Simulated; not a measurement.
# C₁₀H₁₀O₂: one molecule under many settings

How do the results and run time of C₁₀H₁₀O₂ respond when the settings are drawn wide?

Program: an electronic-structure code, Gaussian basis. Level of theory: the settings change from run to run. These are calculated values, not measurements.

**1. The geometry**

The geometry comes from an earlier relaxation with PBE0-D4 in a triple-zeta def2 set; it is a stationary point, not always the lowest conformer.

SMILES `CC(=O)CC(=O)c1ccccc1`, 22 atoms, charge 0, spin multiplicity 1.

Atoms are counted from 1 here; the program's logs count them from 0.

Bond lengths: C1–C2 1.499 Å, C1–H13 1.095 Å, C1–H14 1.088 Å, C1–H15 1.093 Å, C2–O3 1.205 Å, C2–C4 1.524 Å, C4–C5 1.521 Å, C4–H16 1.088 Å, C4–H17 1.091 Å, C5–O6 1.210 Å, C5–C7 1.484 Å, C7–C8 1.394 Å, C7–C12 1.395 Å, C8–C9 1.386 Å, C8–H18 1.083 Å, C9–C10 1.387 Å, C9–H19 1.084 Å, C10–C11 1.390 Å and more. Angles: C2–C1–H13 108.8°, C2–C1–H14 110.3°, C2–C1–H15 110.5°, H13–C1–H14 109.3°, H13–C1–H15 106.7°, H14–C1–H15 111.1°, C1–C2–O3 123.1°, C1–C2–C4 115.8°, O3–C2–C4 121.1°, C2–C4–C5 110.1°, C2–C4–H16 108.6°, C2–C4–H17 109.6°, C5–C4–H16 111.9°, C5–C4–H17 106.2°, H16–C4–H17 110.4°, C4–C5–O6 119.7°, C4–C5–C7 118.7°, O6–C5–C7 121.6° and more.

**2. RPBE/6-31G***

This run has coordinates scaled by 1.05, a point charge of -1.00 e beside it, D3(BJ) dispersion.

Contents of in.yaml:

```yaml
crystal:
  periodic: [false, false, false]
  atoms:
    - {symbol: C, position_ang: [-0.095348, 0.081386, -3.635036]}
    - {symbol: C, position_ang: [-0.873515, -0.454762, -2.376791]}
    - {symbol: O, position_ang: [-1.094230, -1.683522, -2.172832]}
    - {symbol: C, position_ang: [-1.375269, 0.657171, -1.341900]}
    - {symbol: C, position_ang: [-0.154257, 1.165892, -0.446223]}
    - {symbol: O, position_ang: [0.530369, 2.167750, -0.824255]}
    - {symbol: C, position_ang: [0.179987, 0.397352, 0.867361]}
    - {symbol: C, position_ang: [-0.412127, -0.901748, 1.188023]}
    - {symbol: C, position_ang: [-0.040246, -1.586631, 2.416714]}
    - {symbol: C, position_ang: [0.906661, -0.973146, 3.336751]}
    - {symbol: C, position_ang: [1.498741, 0.323177, 3.022729]}
    - {symbol: C, position_ang: [1.143886, 1.000820, 1.790348]}
    - {symbol: H, position_ang: [-0.842914, 0.595354, -4.340928]}
    - {symbol: H, position_ang: [0.412632, -0.781727, -4.185134]}
    - {symbol: H, position_ang: [0.667502, 0.880389, -3.325214]}
    - {symbol: H, position_ang: [-2.214082, 0.211234, -0.706868]}
    - {symbol: H, position_ang: [-1.752975, 1.573091, -1.916527]}
    - {symbol: H, position_ang: [-1.135065, -1.399799, 0.464869]}
    - {symbol: H, position_ang: [-0.492095, -2.603135, 2.655626]}
    - {symbol: H, position_ang: [1.187981, -1.507326, 4.301855]}
    - {symbol: H, position_ang: [2.240133, 0.800627, 3.742009]}
    - {symbol: H, position_ang: [1.599570, 2.006051, 1.515449]}
basis:
  gaussian: {orbitals: "6-31G*", point_charges: [{charge: -1.00, position_ang: [5.093, -0.853, 0.122]}]}
hamiltonian: {xc: {name: RPBE}, dispersion: d3bj}
```

Started as:

```
dft run in.yaml --threads 4 --pin off --events-out ev --progress --plain --max-ram 66560MiB --backend cpu
```

The program printed:

```text
Functional definition: RPBE
  name "RPBE"
  cite "Hammer, Hansen & Nørskov, Phys. Rev. B 59, 7413 (1999) doi:10.1103/PhysRevB.59.7413"
  cite "Perdew, Burke & Ernzerhof, Phys. Rev. Lett. 77, 3865 (1996) doi:10.1103/PhysRevLett.77.3865"
  parameter kappa = 0.804
  parameter beta = 0.06672455060314922
  exchange = rpbe_x(kappa = kappa, mu = beta*pi^2/3)
  correlation = pbe_c(beta = beta)
2340 factors; their error is unknown
mean field evaluation 1: about -14613.3866 eV, gradient 8.0e1 eV
mean field evaluation 2: about -14577.2280 eV, gradient 1.5e2 eV
mean field evaluation 4: about -14627.0364 eV, gradient 8.2e0 eV
mean field evaluation 8: about -14627.1934 eV, gradient 4.0e-1 eV
mean field evaluation 16: about -14626.9657 eV, gradient 9.6e-3 eV
mean field -14626.96573029 eV, -537.5310760749 hartree, gradient 5.3e-5 eV, S^2 0.000000; 0 other end points of the search recorded, 0 dependent functions left out
reference -14626.96576298 eV, -537.5310772761 hartree; 43, 43 occupied and 157, 157 virtual orbitals, 2340 factors
Total energy: -14629.79147735 eV, -537.6349203640 hartree
```

It took 2.6 s on 4 threads of AMD EPYC 7R13, shared host.

**3. SVWN5/aug-cc-pVDZ**

Contents of in.yaml:

```yaml
crystal:
  periodic: [false, false, false]
  atoms:
    - {symbol: C, position_ang: [-0.090808, 0.077510, -3.461939]}
    - {symbol: C, position_ang: [-0.831919, -0.433106, -2.263610]}
    - {symbol: O, position_ang: [-1.042124, -1.603354, -2.069364]}
    - {symbol: C, position_ang: [-1.309780, 0.625877, -1.278000]}
    - {symbol: C, position_ang: [-0.146912, 1.110374, -0.424974]}
    - {symbol: O, position_ang: [0.505114, 2.064523, -0.785004]}
    - {symbol: C, position_ang: [0.171416, 0.378430, 0.826058]}
    - {symbol: C, position_ang: [-0.392502, -0.858807, 1.131450]}
    - {symbol: C, position_ang: [-0.038330, -1.511077, 2.301632]}
    - {symbol: C, position_ang: [0.863487, -0.926806, 3.177858]}
    - {symbol: C, position_ang: [1.427372, 0.307788, 2.878789]}
    - {symbol: C, position_ang: [1.089415, 0.953162, 1.705093]}
    - {symbol: H, position_ang: [-0.802775, 0.567004, -4.134217]}
    - {symbol: H, position_ang: [0.392983, -0.744502, -3.985842]}
    - {symbol: H, position_ang: [0.635716, 0.838466, -3.166871]}
    - {symbol: H, position_ang: [-2.108649, 0.201175, -0.673207]}
    - {symbol: H, position_ang: [-1.669500, 1.498182, -1.825263]}
    - {symbol: H, position_ang: [-1.081014, -1.333142, 0.442732]}
    - {symbol: H, position_ang: [-0.468661, -2.479176, 2.529168]}
    - {symbol: H, position_ang: [1.131410, -1.435548, 4.097005]}
    - {symbol: H, position_ang: [2.133460, 0.762502, 3.563818]}
    - {symbol: H, position_ang: [1.523400, 1.910525, 1.443285]}
basis:
  gaussian: {orbitals: aug-cc-pVDZ}
hamiltonian: {xc: {name: SVWN5}}
output: {forces: true}
```

Started as:

```
dft run in.yaml --threads 4 --pin off --events-out ev --progress --plain --max-ram 66560MiB --backend cuda --devices 0, --max-vram 37GiB
```

The program printed (excerpt; [...] marks lines left out):

```text
Functional definition: SVWN5
  name "SVWN5"
  cite "Dirac, Proc. Camb. Phil. Soc. 26, 376 (1930) doi:10.1017/S0305004100016108"
  cite "Slater, Phys. Rev. 81, 385 (1951) doi:10.1103/PhysRev.81.385"
  cite "Vosko, Wilk & Nusair, Can. J. Phys. 58, 1200 (1980) doi:10.1139/p80-159"
[...]
3254 factors; their error is unknown
[...]
mean field -14502.64481777 eV, -532.9623668075 hartree, gradient 3.0e-5 eV, S^2 0.000000; 0 other end points of the search recorded, 0 dependent functions left out
[...]
reference -14502.64494798 eV, -532.9623715924 hartree; 43, 43 occupied and 323, 323 virtual orbitals, 3254 factors
Total energy: -14502.64494798 eV, -532.9623715924 hartree
Atom 0 at    -0.090808     0.077510    -3.461939 Å, force    -0.330888    -0.256960     0.555876 eV/Å
Atom 1 at    -0.831919    -0.433106    -2.263610 Å, force     0.221668     1.096121    -0.223855 eV/Å
[...]
Atom 12 at    -0.802775     0.567004    -4.134217 Å, force    -0.337688     0.259379    -0.305433 eV/Å
Atom 13 at     0.392983    -0.744502    -3.985842 Å, force     0.227837    -0.443514    -0.252219 eV/Å
Atom 14 at     0.635716     0.838466    -3.166871 Å, force     0.353349     0.450379     0.198248 eV/Å
Atom 15 at    -2.108649     0.201175    -0.673207 Å, force    -0.399188    -0.295270     0.342557 eV/Å
Atom 16 at    -1.669500     1.498182    -1.825263 Å, force    -0.125548     0.467184    -0.286102 eV/Å
Atom 17 at    -1.081014    -1.333142     0.442732 Å, force    -0.438239    -0.274782    -0.490595 eV/Å
Atom 18 at    -0.468661    -2.479176     2.529168 Å, force    -0.240556    -0.548712     0.128125 eV/Å
Atom 19 at     1.131410    -1.435548     4.097005 Å, force     0.149501    -0.287507     0.522871 eV/Å
Atom 20 at     2.133460     0.762502     3.563818 Å, force     0.398994     0.258516     0.389176 eV/Å
Atom 21 at     1.523400     1.910525     1.443285 Å, force     0.242088     0.578790    -0.207110 eV/Å
Dipole moment:    -0.091959     0.022295     0.203243 e Å
```

Run time: 4.2 s. Hardware: 1 × H100 (card shared with other runs) with 4 threads of AMD EPYC 7R13, shared host.

Largest force 1.140 eV/Å, dipole 1.08 D.

**4. r2SCAN50/def2-SVP**

Set apart from the defaults: finite nuclei.

Changes to in.yaml since step 3:

```diff
@@ -26,4 +26,4 @@
 basis:
-  gaussian: {orbitals: aug-cc-pVDZ}
-hamiltonian: {xc: {name: SVWN5}}
+  gaussian: {orbitals: def2-SVP, nuclear_model: gaussian}
+hamiltonian: {xc: {name: r2SCAN50}}
 output: {forces: true}
```

Started as:

```
dft run in.yaml --threads 4 --pin off --events-out ev --progress --plain --max-ram 66560MiB --backend cpu
```

The program printed:

```text
Functional definition: r2SCAN50
  name "r2SCAN50"
  cite "Bursch, Neugebauer, Ehlert & Grimme, J. Chem. Phys. 156, 134105 (2022) doi:10.1063/5.0086040"
  cite "Furness, Kaplan, Ning, Perdew & Sun, J. Phys. Chem. Lett. 11, 8208 (2020) doi:10.1021/acs.jpclett.0c02405"
  cite "Furness, Kaplan, Ning, Perdew & Sun, J. Phys. Chem. Lett. 11, 9248 (2020) doi:10.1021/acs.jpclett.0c03077"
  parent r2scan
  parameter a = 0.5
  parameter k0 = 0.174
  parameter k1 = 0.065
  parameter a1 = 4.9479
  exchange = (1 - a)*r2scan_x(k0 = k0, k1 = k1, a1 = a1) + a*exact_x
  correlation = r2scan_c
2223 factors; integrals over basis functions are off by at most 1.3e-3 eV
mean field evaluation 1: about -14595.4229 eV, gradient 6.1e1 eV
mean field evaluation 2: about -14596.4614 eV, gradient 6.3e1 eV
mean field evaluation 4: about -14603.4564 eV, gradient 3.1e0 eV
mean field evaluation 8: about -14604.7278 eV, gradient 5.8e-1 eV
mean field evaluation 16: about -14604.7289 eV, gradient 5.7e-4 eV
mean field -14604.72890804 eV, -536.7138879296 hartree, gradient 2.0e-5 eV, S^2 0.000000; 0 other end points of the search recorded, 0 dependent functions left out
the calculation of the forces begins
reference -14604.72891539 eV, -536.7138881997 hartree; 43, 43 occupied and 175, 175 virtual orbitals, 2223 factors
Total energy: -14604.72891539 eV, -536.7138881997 hartree
Atom 0 at    -0.090808     0.077510    -3.461939 Å, force    -0.106599    -0.007555     0.133952 eV/Å
Atom 1 at    -0.831919    -0.433106    -2.263610 Å, force    -0.138578    -0.761101     0.125373 eV/Å
Atom 2 at    -1.042124    -1.603354    -2.069364 Å, force     0.181390     1.073519    -0.141456 eV/Å
Atom 3 at    -1.309780     0.625877    -1.278000 Å, force     0.278272    -0.115740    -0.032903 eV/Å
Atom 4 at    -0.146912     1.110374    -0.424974 Å, force     0.389668     0.732923    -0.370004 eV/Å
Atom 5 at     0.505114     2.064523    -0.785004 Å, force    -0.615007    -0.904695     0.356172 eV/Å
Atom 6 at     0.171416     0.378430     0.826058 Å, force     0.040426    -0.013260     0.044507 eV/Å
Atom 7 at    -0.392502    -0.858807     1.131450 Å, force     0.072920     0.060691     0.054629 eV/Å
Atom 8 at    -0.038330    -1.511077     2.301632 Å, force     0.051645     0.103656     0.009714 eV/Å
Atom 9 at     0.863487    -0.926806     3.177858 Å, force    -0.034084     0.072698    -0.123170 eV/Å
Atom 10 at     1.427372     0.307788     2.878789 Å, force    -0.076477    -0.072399    -0.046075 eV/Å
Atom 11 at     1.089415     0.953162     1.705093 Å, force    -0.055619    -0.083896    -0.023263 eV/Å
Atom 12 at    -0.802775     0.567004    -4.134217 Å, force     0.029416    -0.043020     0.040203 eV/Å
Atom 13 at     0.392983    -0.744502    -3.985842 Å, force    -0.022771     0.005026     0.028059 eV/Å
Atom 14 at     0.635716     0.838466    -3.166871 Å, force    -0.031263    -0.041170     0.008304 eV/Å
Atom 15 at    -2.108649     0.201175    -0.673207 Å, force     0.017063     0.024490    -0.022493 eV/Å
Atom 16 at    -1.669500     1.498182    -1.825263 Å, force     0.021534    -0.025976     0.021828 eV/Å
Atom 17 at    -1.081014    -1.333142     0.442732 Å, force     0.011796    -0.009471    -0.023177 eV/Å
Atom 18 at    -0.468661    -2.479176     2.529168 Å, force     0.004375     0.014028    -0.005302 eV/Å
Atom 19 at     1.131410    -1.435548     4.097005 Å, force    -0.002374     0.005030    -0.012601 eV/Å
Atom 20 at     2.133460     0.762502     3.563818 Å, force    -0.007954    -0.006073    -0.010298 eV/Å
Atom 21 at     1.523400     1.910525     1.443285 Å, force    -0.007781    -0.007704    -0.012000 eV/Å
Dipole moment:    -0.114395     0.035777     0.193364 e Å
```

Wall time 10 s (4 threads of AMD EPYC 7R13, shared host).

Largest force 1.150 eV/Å, dipole 1.09 D.

**5. PBEsol/def2-SVP**

Options: charge -1, multiplicity 2, restricted open-shell orbitals, atoms shaken by 0.08 Å, D3(BJ) with three-body dispersion.

Contents of in.yaml:

```yaml
crystal:
  periodic: [false, false, false]
  atoms:
    - {symbol: C, position_ang: [-0.179179, 0.186982, -3.485788]}
    - {symbol: C, position_ang: [-0.757788, -0.356687, -2.331150]}
    - {symbol: O, position_ang: [-0.962784, -1.575893, -2.039866]}
    - {symbol: C, position_ang: [-1.273586, 0.549466, -1.268006]}
    - {symbol: C, position_ang: [-0.081027, 1.272867, -0.294072]}
    - {symbol: O, position_ang: [0.477705, 2.000818, -0.745104]}
    - {symbol: C, position_ang: [0.060645, 0.500701, 0.725740]}
    - {symbol: C, position_ang: [-0.389687, -0.780618, 1.172901]}
    - {symbol: C, position_ang: [-0.053020, -1.530991, 2.300712]}
    - {symbol: C, position_ang: [0.773327, -0.937548, 3.101138]}
    - {symbol: C, position_ang: [1.260239, 0.469634, 2.835289]}
    - {symbol: C, position_ang: [1.169781, 0.874571, 1.717883]}
    - {symbol: H, position_ang: [-0.921710, 0.415604, -4.111232]}
    - {symbol: H, position_ang: [0.382195, -0.696588, -4.200151]}
    - {symbol: H, position_ang: [0.539213, 0.747154, -3.121862]}
    - {symbol: H, position_ang: [-2.091759, 0.213766, -0.734397]}
    - {symbol: H, position_ang: [-1.711730, 1.463155, -1.920896]}
    - {symbol: H, position_ang: [-1.197859, -1.446592, 0.494024]}
    - {symbol: H, position_ang: [-0.485146, -2.341581, 2.628418]}
    - {symbol: H, position_ang: [1.063625, -1.405856, 3.975060]}
    - {symbol: H, position_ang: [2.138771, 0.835632, 3.545792]}
    - {symbol: H, position_ang: [1.616131, 1.983786, 1.325477]}
basis:
  gaussian: {orbitals: def2-SVP}
total_charge: -1
magnetization: {spin_polarized: false, initial_magnetization: 1}
hamiltonian: {xc: {name: PBEsol}, dispersion: d3bjatm}
```

Launched as before.

The program printed:

```text
Functional definition: PBEsol
  name "PBEsol"
  cite "Perdew et al., Phys. Rev. Lett. 100, 136406 (2008) doi:10.1103/PhysRevLett.100.136406"
  cite "Perdew, Burke & Ernzerhof, Phys. Rev. Lett. 77, 3865 (1996) doi:10.1103/PhysRevLett.77.3865"
  parent pbesol
  exchange = pbesol_x
  correlation = pbesol_c
2446 factors; their error is unknown
mean field evaluation 1: about -14512.5388 eV, gradient 8.5e1 eV
mean field evaluation 2: about -14477.6003 eV, gradient 1.4e2 eV
mean field evaluation 4: about -14528.9943 eV, gradient 3.1e1 eV
mean field evaluation 8: about -14531.4692 eV, gradient 8.7e-1 eV
mean field evaluation 16: about -14531.3434 eV, gradient 8.5e-3 eV
mean field evaluation 32: about -14531.1634 eV, gradient 4.5e0 eV
mean field evaluation 64: about -14501.1540 eV, gradient 4.2e1 eV
mean field -14531.34343451 eV, -534.0170215200 hartree, gradient 3.8e-5 eV, S^2 0.750000; 3 other end points of the search recorded, 0 dependent functions left out
reference -14531.34347694 eV, -534.0170230793 hartree; 44, 43 occupied and 174, 175 virtual orbitals, 2446 factors
Total energy: -14531.62172947 eV, -534.0272486712 hartree
```

Run time: 12 s. Hardware: 4 threads of AMD EPYC 7R13, shared host.

**6. wB97/def2-TZVP**

Contents of in.yaml:

```yaml
crystal:
  periodic: [false, false, false]
  atoms:
    - {symbol: C, position_ang: [-0.090808, 0.077510, -3.461939]}
    - {symbol: C, position_ang: [-0.831919, -0.433106, -2.263610]}
    - {symbol: O, position_ang: [-1.042124, -1.603354, -2.069364]}
    - {symbol: C, position_ang: [-1.309780, 0.625877, -1.278000]}
    - {symbol: C, position_ang: [-0.146912, 1.110374, -0.424974]}
    - {symbol: O, position_ang: [0.505114, 2.064523, -0.785004]}
    - {symbol: C, position_ang: [0.171416, 0.378430, 0.826058]}
    - {symbol: C, position_ang: [-0.392502, -0.858807, 1.131450]}
    - {symbol: C, position_ang: [-0.038330, -1.511077, 2.301632]}
    - {symbol: C, position_ang: [0.863487, -0.926806, 3.177858]}
    - {symbol: C, position_ang: [1.427372, 0.307788, 2.878789]}
    - {symbol: C, position_ang: [1.089415, 0.953162, 1.705093]}
    - {symbol: H, position_ang: [-0.802775, 0.567004, -4.134217]}
    - {symbol: H, position_ang: [0.392983, -0.744502, -3.985842]}
    - {symbol: H, position_ang: [0.635716, 0.838466, -3.166871]}
    - {symbol: H, position_ang: [-2.108649, 0.201175, -0.673207]}
    - {symbol: H, position_ang: [-1.669500, 1.498182, -1.825263]}
    - {symbol: H, position_ang: [-1.081014, -1.333142, 0.442732]}
    - {symbol: H, position_ang: [-0.468661, -2.479176, 2.529168]}
    - {symbol: H, position_ang: [1.131410, -1.435548, 4.097005]}
    - {symbol: H, position_ang: [2.133460, 0.762502, 3.563818]}
    - {symbol: H, position_ang: [1.523400, 1.910525, 1.443285]}
basis:
  gaussian: {orbitals: def2-TZVP}
hamiltonian: {xc: {name: wB97}}
output: {forces: true}
```

Started as:

```
dft run in.yaml --threads 4 --pin off --events-out ev --progress --plain --max-ram 66560MiB --backend cuda --devices 0, --max-vram 37GiB
```

The program printed:

```text
Functional definition: wB97
  name "wB97"
  cite "Chai & Head-Gordon, J. Chem. Phys. 128, 084106 (2008) doi:10.1063/1.2834918"
  cite "Becke, J. Chem. Phys. 107, 8554 (1997) doi:10.1063/1.475007"
  parameter omega = 0.4/bohr
  parameter cx1 = 1.13116
  parameter cx2 = -2.74915
  parameter cx3 = 12.0900
  parameter cx4 = -5.71642
  parameter css1 = -2.55352
  parameter css2 = 11.8926
  parameter css3 = -26.9452
  parameter css4 = 17.0927
  parameter cos1 = 3.99051
  parameter cos2 = -17.0066
  parameter cos3 = 1.07292
  parameter cos4 = 8.88211
  # The coefficients of nought are those of the uniform gas.
  exchange = spin_sum(e_x_unif_sr(omega)*poly(b97_u_x, 1, cx1, cx2, cx3, cx4)) + exact_x_lr(omega)
  correlation = spin_sum(e_c_pw_same_spin*poly(b97_u_same, 1, css1, css2, css3, css4))
      + integral(e_c_pw_opposite_spin*poly(b97_u_opposite, 1, cos1, cos2, cos3, cos4))
2542 factors; their error is unknown
778 factors; integrals over basis functions are off by at most 1.9e-5 eV
mean field evaluation 1: about -14620.5908 eV, gradient 6.9e1 eV
mean field evaluation 2: about -14621.9792 eV, gradient 7.1e1 eV
mean field evaluation 4: about -14629.8451 eV, gradient 3.7e0 eV
mean field evaluation 8: about -14629.8799 eV, gradient 1.5e-1 eV
mean field evaluation 16: about -14629.7891 eV, gradient 1.5e-2 eV
mean field -14629.78906730 eV, -537.6348317960 hartree, gradient 8.4e-5 eV, S^2 0.000000; 0 other end points of the search recorded, 0 dependent functions left out
the calculation of the forces begins
reference -14629.78905316 eV, -537.6348312765 hartree; 43, 43 occupied and 389, 389 virtual orbitals, 2542 factors
Total energy: -14629.78905316 eV, -537.6348312765 hartree
Atom 0 at    -0.090808     0.077510    -3.461939 Å, force     0.069293     0.074778    -0.191759 eV/Å
Atom 1 at    -0.831919    -0.433106    -2.263610 Å, force     0.026233     0.201996     0.031238 eV/Å
Atom 2 at    -1.042124    -1.603354    -2.069364 Å, force    -0.064509    -0.319175     0.052674 eV/Å
Atom 3 at    -1.309780     0.625877    -1.278000 Å, force    -0.128023     0.066226    -0.019157 eV/Å
Atom 4 at    -0.146912     1.110374    -0.424974 Å, force    -0.118993     0.005637    -0.170462 eV/Å
Atom 5 at     0.505114     2.064523    -0.785004 Å, force     0.105286     0.161344    -0.077897 eV/Å
Atom 6 at     0.171416     0.378430     0.826058 Å, force     0.097187    -0.128313     0.273855 eV/Å
Atom 7 at    -0.392502    -0.858807     1.131450 Å, force     0.003994     0.044516    -0.082377 eV/Å
Atom 8 at    -0.038330    -1.511077     2.301632 Å, force    -0.013392    -0.076902     0.073225 eV/Å
Atom 9 at     0.863487    -0.926806     3.177858 Å, force     0.003719    -0.025484     0.033311 eV/Å
Atom 10 at     1.427372     0.307788     2.878789 Å, force     0.057982     0.011697     0.083879 eV/Å
Atom 11 at     1.089415     0.953162     1.705093 Å, force    -0.021198     0.039109    -0.058785 eV/Å
Atom 12 at    -0.802775     0.567004    -4.134217 Å, force    -0.009952    -0.013425     0.008099 eV/Å
Atom 13 at     0.392983    -0.744502    -3.985842 Å, force     0.017080    -0.023818    -0.011134 eV/Å
Atom 14 at     0.635716     0.838466    -3.166871 Å, force     0.026770     0.009204     0.022242 eV/Å
Atom 15 at    -2.108649     0.201175    -0.673207 Å, force    -0.035173    -0.000210     0.023280 eV/Å
Atom 16 at    -1.669500     1.498182    -1.825263 Å, force    -0.022850     0.017992    -0.027396 eV/Å
Atom 17 at    -1.081014    -1.333142     0.442732 Å, force    -0.057726    -0.049996    -0.053257 eV/Å
Atom 18 at    -0.468661    -2.479176     2.529168 Å, force    -0.023080    -0.050320     0.012536 eV/Å
Atom 19 at     1.131410    -1.435548     4.097005 Å, force     0.016006    -0.028762     0.048548 eV/Å
Atom 20 at     2.133460     0.762502     3.563818 Å, force     0.037920     0.022969     0.035340 eV/Å
Atom 21 at     1.523400     1.910525     1.443285 Å, force     0.033426     0.060936    -0.006007 eV/Å
Dipole moment:    -0.112817     0.040060     0.187633 e Å
```

Wall time 7.5 s (1 × H100 (card shared with other runs) with 4 threads of AMD EPYC 7R13, shared host).

Largest force 0.330 eV/Å, dipole 1.07 D.

**7. wB97/ANO-RCC-VTZP**

This run has high accuracy.

Changes to in.yaml since step 6:

```diff
@@ -26,4 +26,4 @@
 basis:
-  gaussian: {orbitals: def2-TZVP}
+  gaussian: {orbitals: ANO-RCC-VTZP}
 hamiltonian: {xc: {name: wB97}}
-output: {forces: true}
+accuracy: high
```

The command is unchanged.

The program printed (excerpt; [...] marks lines left out):

```text
Functional definition: wB97
  name "wB97"
  cite "Chai & Head-Gordon, J. Chem. Phys. 128, 084106 (2008) doi:10.1063/1.2834918"
  cite "Becke, J. Chem. Phys. 107, 8554 (1997) doi:10.1063/1.475007"
[...]
  # The coefficients of nought are those of the uniform gas.
[...]
      + integral(e_c_pw_opposite_spin*poly(b97_u_opposite, 1, cos1, cos2, cos3, cos4))
9682 factors; integrals over basis functions are off by at most 3.1e-9 eV
1671 factors; integrals over basis functions are off by at most 1.8e-9 eV
[...]
mean field -14637.37180128 eV, -537.9134921302 hartree, gradient 6.5e-8 eV, S^2 0.000000; 0 other end points of the search recorded, 0 dependent functions left out
reference -14637.37179841 eV, -537.9134920245 hartree; 43, 43 occupied and 457, 457 virtual orbitals, 9682 factors
Total energy: -14637.37179841 eV, -537.9134920245 hartree
Relativity: scalar
```

Wall time 1.8 min (1 × H100 (card shared with other runs) with 4 threads of AMD EPYC 7R13, shared host); peak host memory 2.9 GiB.

(Continued in part 2 of 2.)
